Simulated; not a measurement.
**LaIrSi3 (LaSi3Ir-type): how the settings move a calculation**

Question: which choices in the input matter for LaIrSi3 (LaSi3Ir-type)?

Program: the unnamed code. Level of theory: reference: DFT PBE, scalar-relativistic, plane waves, PAW. These are calculated values, not measurements.

1 further run of the same task is left out (set aside as unsound or not needed). Runs told in other sessions of the task aren't counted.

**1. The system as given**

Symmetry: I4mm, No. 107, tetragonal system. The conventional cell has a = 4.278 Å, b = 4.278 Å, c = 9.830 Å, α = 90.00°, β = 90.00°, γ = 90.00°. La (site symmetry 4mm) has 12 Si at 3.15 to 3.34 Å and 5 Ir at 3.39 Å in its first shell of neighbours. Around Si (site symmetry 2mm) lie 2 Ir at 2.38 Å and 2 Si at 2.60 Å and 4 La at 3.17 to 3.34 Å. Around Si (site symmetry 4mm) lie 1 Ir at 2.40 Å and 4 Si at 2.60 Å and 4 La at 3.15 Å. Around Ir (site symmetry 4mm) lie 5 Si at 2.38 to 2.40 Å.

Structure file:

```
La Si Ir
1.0
    -2.13900    2.13900    4.91500
     2.13900   -2.13900    4.91500
     2.13900    2.13900   -4.91500
La Si Ir
1 3 1
Direct
  0.00000 0.00000 0.00000
  0.76150 0.26150 0.50000
  0.26150 0.76150 0.50000
  0.41120 0.41120 0.00000
  0.65530 0.65530 0.00000
```

**2. Baseline**

File input.yaml:

```yaml
crystal:
  lattice:
    - [-2.1389999139, 2.1389999139, 4.9149998022]
    - [2.1389999139, -2.1389999139, 4.9149998022]
    - [2.1389999139, 2.1389999139, -4.9149998022]
  atoms:
    - { symbol: La, position: [0.0, 0.0, 0.0] }
    - { symbol: Si, position: [0.7615, 0.2615, 0.5] }
    - { symbol: Si, position: [0.2615, 0.7615, 0.5] }
    - { symbol: Si, position: [0.4112, 0.4112, 0.0] }
    - { symbol: Ir, position: [0.6553, 0.6553, 0.0] }
basis:
  ecutwfc: 420
  ecutrho_ratio: 4
kpoints:
  mp_grid: { grid: [8, 8, 8] }
hamiltonian:
  xc: pbe
scf:
  occupations: { method: gaussian, width: 0.05 }
output:
  forces: true
  stress: true
  eigenvalues: true
relax:
  f_tol: 0.015
  max_steps: 40
  cell: { stress_tol: 0.15, fix: [volume] }
```

Launch:

```bash
$ dft run input.yaml --threads 8 --pin off --max-ram 12288MiB --backend cpu --events-out ev --progress --plain --runs-dir out
```

The main lines of its log:

```text
[...]
Basis set: ecut = 420 eV, 1753 PW (Γ), exchange–correlation on 80×80×80 points (8 copies of the dense FFT grid, shifted against one another)
[...]
k-points: 59 of 512 (time reversal used)
[...]
SCF iter   1: F=—  HF=-20097.081759 eV  |F-HF|=—  |Δ(HF+E_count)|=         —  Δρ=3.57e-3  dr2=9.70e-3  ethr=1.77e-3  ⟨swp⟩=5.9  Hψ=6919  notcnv=0
preconditioner: auto → Kerker (q_TF=auto, 2.384 Å⁻¹)  [metal: Δε(μ)=0.037 eV  Ē_g=8.566 eV  σ=0.050 eV  W_gap=0.40  n_scr=14 (ndim 8)  ℏωp=21.4 eV  f_vac=0.000  D(μ)=2.27/eV (n_scr^D=14)]
SCF iter   2: F=—  HF=-20097.082389 eV  |F-HF|=—  |Δ(HF+E_count)|=   6.30e-4  Δρ=2.04e-3  dr2=3.50e-3  ethr=2.42e-5  ⟨swp⟩=2.3  Hψ=2812  notcnv=0  defer=2
[...]
relax step   1: F+E_penalty+E_count = -20097.08247008 eV  Δ(F+E_penalty+E_count) = +0.000e0 eV  max|allowed force component| = 3.918e-1 eV/Å  Δτ_max = 0.0000 Å  P = +2.440 GPa  Ω = 89.951 Å³  fix = [volume]  reactions: volume +2.440 GPa  (7 SCF iters, dr2 thre
[...]
relax step   2: F+E_penalty+E_count = -20097.08767195 eV  Δ(F+E_penalty+E_count) = -5.202e-3 eV  max|allowed force component| = 1.585e-1 eV/Å  Δτ_max = 0.0263 Å  P = +2.175 GPa  Ω = 89.951 Å³  energy of the carried Pulay correction = -2.822e-18 eV  fix = [volu
[...]
relax step   3: F+E_penalty+E_count = -20097.08915664 eV  Δ(F+E_penalty+E_count) = -1.485e-3 eV  max|allowed force component| = 2.437e-2 eV/Å  Δτ_max = 0.0172 Å  P = +2.082 GPa  Ω = 89.951 Å³  fix = [volume]  reactions: volume +2.082 GPa  (6 SCF iters, dr2 thr
[...]
relax step   4: F+E_penalty+E_count = -20097.08931773 eV  Δ(F+E_penalty+E_count) = -1.611e-4 eV  max|allowed force component| = 5.306e-3 eV/Å  Δτ_max = 0.0020 Å  P = +2.121 GPa  Ω = 89.951 Å³  fix = [volume]  reactions: volume +2.121 GPa  (5 SCF iters, dr2 thr
[...]
SCF iter   3: F=—  HF=-20097.089325 eV  |F-HF|=—  |Δ(HF+E_count)|=   3.00e-7  Δρ=6.87e-7  dr2=4.90e-10  ethr=1.48e-11  ⟨swp⟩=2.5  Hψ=2343  notcnv=0
SCF iter   4: F=-20097.089325 eV  HF=-20097.089325 eV  |F-HF|=3.75e-10  |Δ(HF+E_count)|=  8.00e-11  Δρ=4.47e-7  dr2=1.54e-10  ethr=1.12e-12  ⟨swp⟩=5.8  Hψ=6159  notcnv=0
[...]
relax step   5: F+E_penalty+E_count = -20097.08932478 eV  Δ(F+E_penalty+E_count) = -7.050e-6 eV  max|allowed force component| = 5.288e-3 eV/Å  Δτ_max = 0.0000 Å  P = +2.121 GPa  Ω = 89.951 Å³  fix = [volume]  reactions: volume +2.121 GPa  stress off target by 
[...]
SCF converged after 4 iterations
Free energy (F): -20097.089325 eV
[...]
E sigma→0 (E₀):  -20097.087909 eV
[...]
Fermi energy:    13.533188 eV
[...]
  P = ⅓ Tr σ = 2.1207 GPa (21.207 kbar)
[...]
--- Relaxed structure (4 steps of the walk, 4 accepted, 1 SCFs on fresh bases) ---
[...]
```

Wall time 12 s (8 threads of Arm Neoverse V2, shared host); peak memory 0.57 GiB.

**3. Variant: symmetry.detect false**

File input.yaml:

```yaml
crystal:
  lattice:
    - [-2.136529975761, 2.136529975761, 4.926370354159]
    - [2.136529975761, -2.136529975761, 4.926370354159]
    - [2.136529975761, 2.136529975761, -4.926370354159]
  atoms:
    - { symbol: La, position: [-0.001055610789288, -0.001055610789288, 2.778348524158e-34] }
    - { symbol: Si, position: [0.7627625296403, 0.2627625296403, 0.5] }
    - { symbol: Si, position: [0.2627625296403, 0.7627625296403, 0.5] }
    - { symbol: Si, position: [0.4115155587236, 0.4115155587236, -1.272847429615e-33] }
    - { symbol: Ir, position: [0.6535149927851, 0.6535149927851, 1.039931050928e-34] }
  symmetry: { detect: false }
basis:
  ecutwfc: 420
  ecutrho_ratio: 4
kpoints:
  mp_grid: { grid: [8, 8, 8] }
hamiltonian:
  xc: pbe
scf:
  occupations: { method: gaussian, width: 0.05 }
output:
  forces: true
  stress: true
  write_density: true
  write_potential: true
  elf: true
  volumetric_format: npy
```

Launch:

```bash
$ dft run input.yaml --threads 8 --pin off --max-ram 12288MiB --backend cpu --events-out ev --progress --plain --runs-dir out
```

What it wrote:

```text
Warning: RAYON_NUM_THREADS=8 ignored (pool sized by the plan → 8); use --threads N
Engine: dft, aarch64-unknown-linux-gnu
Pseudopotentials: kind: paw
Pseudopotential: La, paw, valence charge 11, recommended cutoff 420 eV (normal), La.paw
Pseudopotential: Si, paw, valence charge 4, recommended cutoff 420 eV (normal), Si.paw
Pseudopotential: Ir, paw, valence charge 17, recommended cutoff 420 eV (normal), Ir.paw
Functional definition: PBE
  parameter kappa = 0.804
  parameter beta = 0.06672455060314922
  exchange = pbe_x(kappa = kappa, mu = beta*pi^2/3)
  correlation = pbe_c(beta = beta)
Crystal: 5 atoms, lattice volume = 89.951 Å³
Basis set: ecut = 420 eV, 1753 PW (Γ), exchange–correlation on 80×80×80 points (8 copies of the dense FFT grid, shifted against one another)
Bands: 25, of which v1, the nominal top of the filled ones, is band 20 counted from 1 (19 counted from 0)
Symmetry: 1 space group operations
k-points: 260 of 512 (time reversal used)
Non-local potential: La, projectors of the file, l = 0: 3, l = 1: 2, l = 2: 2, l = 3: 3
Non-local potential: Si, projectors of the file, l = 0: 2, l = 1: 2, l = 2: 2
Non-local potential: Ir, projectors of the file, l = 0: 3, l = 1: 2, l = 2: 2, l = 3: 1
PAW form: soft (Blöchl's): semilocal exchange-correlation on the pseudo side does not see the compensation charge
PAW one-centre angular grid: La, 590 points (default); XC on 64 Gauss nodes
PAW one-centre angular grid: Si, 110 points (default); XC on 64 Gauss nodes
PAW one-centre angular grid: Ir, 590 points (default); XC on 64 Gauss nodes
Initial density: superposition of atomic densities (neutral atoms: chi_scale 0, normalization atom), corrected by the library's trained network
Initial wavefunctions: pseudopotential atomic-orbital guess
Functional: x = pbe(κ = 0.804, μ = 0.2195149727645171), c = pbe(β = 0.06672455060314922)
SCF iter   1: F=—  HF=-20097.088873 eV  |F-HF|=—  |Δ(HF+E_count)|=         —  Δρ=3.62e-3  dr2=1.06e-2  ethr=1.77e-3  ⟨swp⟩=5.9  Hψ=30429  notcnv=0
preconditioner: auto → Kerker (q_TF=auto, 2.384 Å⁻¹)  [metal: Δε(μ)=0.042 eV  Ē_g=8.562 eV  σ=0.050 eV  W_gap=0.45  n_scr=14 (ndim 8)  ℏωp=21.4 eV  f_vac=0.000  D(μ)=2.21/eV (n_scr^D=14)]
SCF iter   2: F=—  HF=-20097.089339 eV  |F-HF|=—  |Δ(HF+E_count)|=   4.66e-4  Δρ=2.08e-3  dr2=3.82e-3  ethr=2.65e-5  ⟨swp⟩=2.4  Hψ=12520  notcnv=0  defer=7
SCF iter   3: F=—  HF=-20097.089550 eV  |F-HF|=—  |Δ(HF+E_count)|=   2.11e-4  Δρ=9.78e-4  dr2=1.47e-3  ethr=9.54e-6  ⟨swp⟩=2.0  Hψ=9102  notcnv=0  defer=12
SCF iter   4: F=—  HF=-20097.089326 eV  |F-HF|=—  |Δ(HF+E_count)|=   2.24e-4  Δρ=1.99e-4  dr2=4.73e-5  ethr=3.68e-6  ⟨swp⟩=2.0  Hψ=8626  notcnv=0  defer=12
SCF iter   5: F=—  HF=-20097.089325 eV  |F-HF|=—  |Δ(HF+E_count)|=   8.25e-7  Δρ=6.69e-5  dr2=5.45e-6  ethr=1.18e-7  ⟨swp⟩=2.0  Hψ=10209  notcnv=0  defer=12
SCF iter   6: F=—  HF=-20097.089325 eV  |F-HF|=—  |Δ(HF+E_count)|=   3.02e-7  Δρ=2.49e-5  dr2=8.22e-7  ethr=1.36e-8  ⟨swp⟩=2.5  Hψ=10967  notcnv=0  defer=12
SCF iter   7: F=-20097.089325 eV  HF=-20097.089325 eV  |F-HF|=4.50e-9  |Δ(HF+E_count)|=   9.40e-8  Δρ=3.47e-6  dr2=1.52e-8  ethr=2.50e-10  ⟨swp⟩=11.6  Hψ=50091  notcnv=0
SCF 1 converged in 7 iterations: F = -20097.089325 eV  dr2 = 1.52e-8
SCF converged after 7 iterations
Free energy (F): -20097.089325 eV
Harris-Foulkes:  -20097.089325 eV  (|F-HF|=4.50e-9)
Internal energy: -20097.086493 eV  (E = F + TS)
E sigma→0 (E₀):  -20097.087909 eV
Entropy (-TS):   -0.002832 eV (-0.566 meV/atom)
Fermi energy:    13.533178 eV
--- Per-component energies (eV) ---
  E_band       = -206.403514
  E_kinetic    = 942.865173
  E_local      = -2492.583249  (includes V_loc(G=0)·N_el)
  E_nonlocal   = 244.504169
  E_hartree    = 998.117341
  E_xc         = -577.502679
  E_vxc        = -594.167575  (∫ρ·V_xc dr)
  E_paw        = -16178.216423  (= ΣΔE_a)
  E_vpaw       = -303.254790  (= ΣTr[D̂ρ^β])
  E_aug_tail   = 0.000092  (compensation charges beyond the density's cutoff)
  E_ewald      = -3034.270917
  E_smearing   = -0.002832  (= −TS)
  E_closure    = 0.000000  (closes the sum)
  Σ components = -20097.089325   (vs F -20097.089325, Δ=0.00e0)
--- Forces (eV/Å), atoms counted from 1 ---
  atom   1  La     0.00000014    -0.00000015    -0.00106319
  atom   2  Si    -0.00000007     0.00000003     0.00388713
  atom   3  Si     0.00000011     0.00000007     0.00388723
  atom   4  Si    -0.00000017     0.00000004    -0.00149574
  atom   5  Ir    -0.00000005    -0.00000004    -0.00527459
  max |Σ_I F_I| component: 5.92e-5 eV/Å
--- Stress (GPa, compression-positive) ---
        2.121899      -0.000000      -0.000000
       -0.000000       2.121897      -0.000000
       -0.000000      -0.000000       2.118395
  P = ⅓ Tr σ = 2.1207 GPa (21.207 kbar)
--- Band table (eV; the first three rows and the last of 260) ---
  k-point 0: bands = ["-78.6242", "-35.5633", "-35.5633", "-35.5458", "-18.7693", "-2.7651", "-2.4993", "-2.4993", "1.6865", "6.8041", "6.8400", "8.3141", "8.3141", "9.3709", "10.1888", "10.4258", "10.8021", "11.8904", "11.8904", "13.6446", "13.6446", "14.7325", "15.4715", "15.6950", "15.8014"]
  k-point 1: bands = ["-78.6242", "-35.5636", "-35.5636", "-35.5457", "-18.7639", "-2.7528", "-2.5760", "-2.5438", "2.0010", "6.3683", "6.7620", "7.9922", "8.5310", "9.7446", "10.2510", "10.6711", "10.7178", "12.0584", "12.0612", "12.5451", "13.3790", "14.9168", "15.6317", "15.7597", "15.7683"]
  k-point 2: bands = ["-78.6242", "-35.5644", "-35.5643", "-35.5455", "-18.7515", "-2.7519", "-2.6843", "-2.6487", "2.7864", "5.6426", "6.4958", "7.9003", "9.0064", "9.3916", "9.7930", "10.5425", "11.2083", "11.4871", "12.0342", "12.4655", "14.0035", "15.3434", "15.6460", "15.7598", "15.8323"]
  k-point 259: bands = ["-78.6242", "-35.5633", "-35.5633", "-35.5458", "-18.7666", "-2.9664", "-2.5051", "-2.5051", "2.7413", "5.2313", "6.5524", "8.7257", "8.7257", "8.8201", "10.5058", "11.0370", "11.0370", "11.2832", "13.1693", "14.2509", "14.2509", "14.9998", "15.0070", "15.5103", "15.8938"]
```

Wall time 12 s (8 threads of Arm Neoverse V2, shared host); peak memory 0.83 GiB.

With the changed use of symmetry the energy agrees within 0.5 meV/atom.

**4. Changing settings: symmetry.detect false, pseudopotentials.kind paw, pseudopotentials.source jth, n_extra_bands 4**

File input.yaml:

```yaml
crystal:
  lattice:
    - [-2.136529975761, 2.136529975761, 4.926370354159]
    - [2.136529975761, -2.136529975761, 4.926370354159]
    - [2.136529975761, 2.136529975761, -4.926370354159]
  atoms:
    - { symbol: La, position: [-0.001055610789288, -0.001055610789288, 2.778348524158e-34] }
    - { symbol: Si, position: [0.7627625296403, 0.2627625296403, 0.5] }
    - { symbol: Si, position: [0.2627625296403, 0.7627625296403, 0.5] }
    - { symbol: Si, position: [0.4115155587236, 0.4115155587236, -1.272847429615e-33] }
    - { symbol: Ir, position: [0.6535149927851, 0.6535149927851, 1.039931050928e-34] }
  symmetry: { detect: false }
basis:
  ecutwfc: 420
  ecutrho_ratio: 4
kpoints:
  mp_grid: { grid: [8, 8, 8] }
hamiltonian:
  xc: pbe
  pseudopotentials: { kind: paw, source: jth }
scf:
  occupations: { method: gaussian, width: 0.05 }
  n_extra_bands: 4
output:
  forces: true
  stress: true
```

Launch:

```bash
$ dft run input.yaml --threads 8 --pin off --max-ram 12288MiB --backend cpu --events-out ev --progress --plain --runs-dir out
```

What it wrote:

```text
Warning: basis.ecutwfc = 420 eV is below the records' recommended 840 eV, and the density's cutoff is lower with it unless basis.ecutrho_ratio is high enough to keep the records' density cutoff: compare with a run at a higher cutoff
Warning: basis.ecutrho_ratio = 4 (ecutrho = 1680 eV) is below the records' recommended 3360 eV
Warning: <dir> the checks of this La dataset prove no rule for summing its radial tables, as where they were carried onto another mesh than they were made on, and Gregory's rule is taken, under which a leading mesh point left out moves its sums only by what lay on the interval it spanned. That does not make them correct, and they differ from Quantum ESPRESSO's on this file; a re-export a fraction of a mesh step off can move them. hamiltonian.pseudopotentials.radial_quadrature: simpson_from_first_knot sums it by `pw.x`'s rule; on a PAW file no value gives `pw.x`'s numbers. What more to know: hamiltonian.pseudopotentials.radial_quadrature, in the input reference
Warning: <dir> the checks of this Si dataset prove no rule for summing its radial tables, as where they were carried onto another mesh than they were made on, and Gregory's rule is taken, under which a leading mesh point left out moves its sums only by what lay on the interval it spanned. That does not make them correct, and they differ from Quantum ESPRESSO's on this file; a re-export a fraction of a mesh step off can move them. hamiltonian.pseudopotentials.radial_quadrature: simpson_from_first_knot sums it by `pw.x`'s rule; on a PAW file no value gives `pw.x`'s numbers. What more to know: hamiltonian.pseudopotentials.radial_quadrature, in the input reference
Warning: <dir> the checks of this Ir dataset prove no rule for summing its radial tables, as where they were carried onto another mesh than they were made on, and Gregory's rule is taken, under which a leading mesh point left out moves its sums only by what lay on the interval it spanned. That does not make them correct, and they differ from Quantum ESPRESSO's on this file; a re-export a fraction of a mesh step off can move them. hamiltonian.pseudopotentials.radial_quadrature: simpson_from_first_knot sums it by `pw.x`'s rule; on a PAW file no value gives `pw.x`'s numbers. What more to know: hamiltonian.pseudopotentials.radial_quadrature, in the input reference
Warning: RAYON_NUM_THREADS=8 ignored (pool sized by the plan → 8); use --threads N
scf.n_extra_bands = 4 over 19 filled bands (N_el = 38.0): the run solves 23 bands
[... 2 set-up lines as earlier in the session ...]
Pseudopotential: La, paw, valence charge 11, recommended cutoff 840 eV (normal), La.paw
Pseudopotential: Si, paw, valence charge 4, recommended cutoff 390 eV (normal), Si.paw
Pseudopotential: Ir, paw, valence charge 15, recommended cutoff 720 eV (normal), Ir.paw
[... 5 set-up lines as earlier in the session ...]
Crystal: 5 atoms, lattice volume = 89.951 Å³
Basis set: ecut = 420 eV, 1753 PW (Γ), exchange–correlation on 80×80×80 points (8 copies of the dense FFT grid, shifted against one another)
Bands: 23, of which v1, the nominal top of the filled ones, is band 19 counted from 1 (18 counted from 0)
[... 1 set-up line as earlier in the session ...]
k-points: 260 of 512 (time reversal used)
Non-local potential: La, projectors of the file, l = 0: 2, l = 1: 2, l = 2: 2, l = 3: 2
Non-local potential: Si, projectors of the file, l = 0: 2, l = 1: 2
Non-local potential: Ir, projectors of the file, l = 0: 2, l = 1: 2, l = 2: 2
[... 2 set-up lines as earlier in the session ...]
PAW one-centre angular grid: Si, 110 points (default); XC on 97 of its mesh's 825 points in the sphere
[... 1 set-up line as earlier in the session ...]
Initial density: superposition of atomic densities (chi_scale 0.1, normalization cell, long waves kept (reshape's long-wave potential 0.00 eV rms))
[... 2 set-up lines as earlier in the session ...]
SCF iter   1: F=—  HF=-19311.496651 eV  |F-HF|=—  |Δ(HF+E_count)|=         —  Δρ=1.81e-1  dr2=6.85e1  ethr=3.10e-3  ⟨swp⟩=7.1  Hψ=39659  notcnv=0
preconditioner: auto → Kerker (q_TF=auto, 2.363 Å⁻¹)  [metal: Δε(μ)=0.017 eV  Ē_g=6.942 eV  σ=0.050 eV  W_gap=0.19  n_scr=14 (ndim 8)  ℏωp=21.4 eV  f_vac=0.002  D(μ)=6.07/eV (n_scr^D=68)]
SCF iter   2: F=—  HF=-19307.132514 eV  |F-HF|=—  |Δ(HF+E_count)|=    4.36e0  Δρ=6.81e-2  dr2=7.22e0  ethr=3.10e-3  ⟨swp⟩=13.3  Hψ=40914  notcnv=0  defer=131
SCF iter   3: F=—  HF=-19305.509078 eV  |F-HF|=—  |Δ(HF+E_count)|=    1.62e0  Δρ=2.92e-2  dr2=8.89e-1  ethr=3.10e-3  ⟨swp⟩=6.9  Hψ=17766  notcnv=0  defer=68
SCF iter   4: F=—  HF=-19305.166488 eV  |F-HF|=—  |Δ(HF+E_count)|=   3.43e-1  Δρ=8.93e-3  dr2=1.32e-1  ethr=2.34e-3  ⟨swp⟩=6.6  Hψ=17519  notcnv=0  defer=124
SCF iter   5: F=—  HF=-19305.155738 eV  |F-HF|=—  |Δ(HF+E_count)|=   1.08e-2  Δρ=5.56e-3  dr2=4.77e-2  ethr=3.49e-4  ⟨swp⟩=6.4  Hψ=15397  notcnv=0  defer=101
SCF iter   6: F=—  HF=-19305.145707 eV  |F-HF|=—  |Δ(HF+E_count)|=   1.00e-2  Δρ=1.95e-3  dr2=7.99e-3  ethr=1.26e-4  ⟨swp⟩=5.6  Hψ=13869  notcnv=0  defer=38
SCF iter   7: F=—  HF=-19305.144622 eV  |F-HF|=—  |Δ(HF+E_count)|=   1.08e-3  Δρ=8.82e-4  dr2=1.61e-3  ethr=2.10e-5  ⟨swp⟩=3.0  Hψ=9761  notcnv=0  defer=28
SCF iter   8: F=—  HF=-19305.144251 eV  |F-HF|=—  |Δ(HF+E_count)|=   3.72e-4  Δρ=1.66e-4  dr2=4.89e-5  ethr=4.23e-6  ⟨swp⟩=2.8  Hψ=11873  notcnv=0  defer=38
SCF iter   9: F=—  HF=-19305.144786 eV  |F-HF|=—  |Δ(HF+E_count)|=   5.35e-4  Δρ=5.00e-5  dr2=4.67e-6  ethr=1.29e-7  ⟨swp⟩=3.9  Hψ=14778  notcnv=0  defer=28
SCF iter  10: F=—  HF=-19305.144785 eV  |F-HF|=—  |Δ(HF+E_count)|=   7.97e-7  Δρ=1.02e-5  dr2=1.16e-7  ethr=1.23e-8  ⟨swp⟩=3.6  Hψ=14039  notcnv=0  defer=28
SCF iter  11: F=-19305.144785 eV  HF=-19305.144785 eV  |F-HF|=4.89e-9  |Δ(HF+E_count)|=   1.26e-7  Δρ=2.22e-6  dr2=7.44e-9  ethr=2.63e-10  ⟨swp⟩=19.4  Hψ=58007  notcnv=0
SCF 1 converged in 11 iterations: F = -19305.144785 eV  dr2 = 7.44e-9
SCF converged after 11 iterations
Free energy (F): -19305.144785 eV
Harris-Foulkes:  -19305.144785 eV  (|F-HF|=4.89e-9)
Internal energy: -19305.141981 eV  (E = F + TS)
E sigma→0 (E₀):  -19305.143383 eV
Entropy (-TS):   -0.002804 eV (-0.561 meV/atom)
Fermi energy:    13.520185 eV
--- Per-component energies (eV) ---
  E_band       = -50.221293
  E_kinetic    = 655.739339
  E_local      = -1741.054653  (includes V_loc(G=0)·N_el)
  E_nonlocal   = 433.384266
  E_hartree    = 650.771172
  E_xc         = -582.362455
  E_vxc        = -494.806657  (∫ρ·V_xc dr)
  E_paw        = -16051.849635  (= ΣΔE_a)
  E_vpaw       = -205.026605  (= ΣTr[D̂ρ^β])
  E_aug_tail   = 0.000467  (compensation charges beyond the density's cutoff)
  E_ewald      = -2669.770482
  E_smearing   = -0.002804  (= −TS)
  E_closure    = 0.000000  (closes the sum)
  Σ components = -19305.144785   (vs F -19305.144785, Δ=0.00e0)
--- Forces (eV/Å), atoms counted from 1 ---
  atom   1  La     0.00000024    -0.00000008     0.00677677
  atom   2  Si    -0.00000020    -0.00000003     0.00013716
  atom   3  Si     0.00000002     0.00000006     0.00013719
  atom   4  Si    -0.00000010     0.00000001    -0.00355895
  atom   5  Ir    -0.00000015     0.00000010    -0.00345058
  max |Σ_I F_I| component: 4.16e-5 eV/Å
--- Stress (GPa, compression-positive) ---
        2.287038       0.000000       0.000000
        0.000000       2.287038       0.000000
        0.000000       0.000000       2.226890
  P = ⅓ Tr σ = 2.2670 GPa (22.670 kbar)
```

Wall time 17 s (8 threads of Arm Neoverse V2, shared host); peak memory 0.87 GiB.

Total energies don't compare across a change of potentials; pressure, gap, moments and forces, where computed, barely move. The cutoff is far under what these potentials recommend, so these values carry a basis error that can be large.

(Continued in part 2 of 2.)
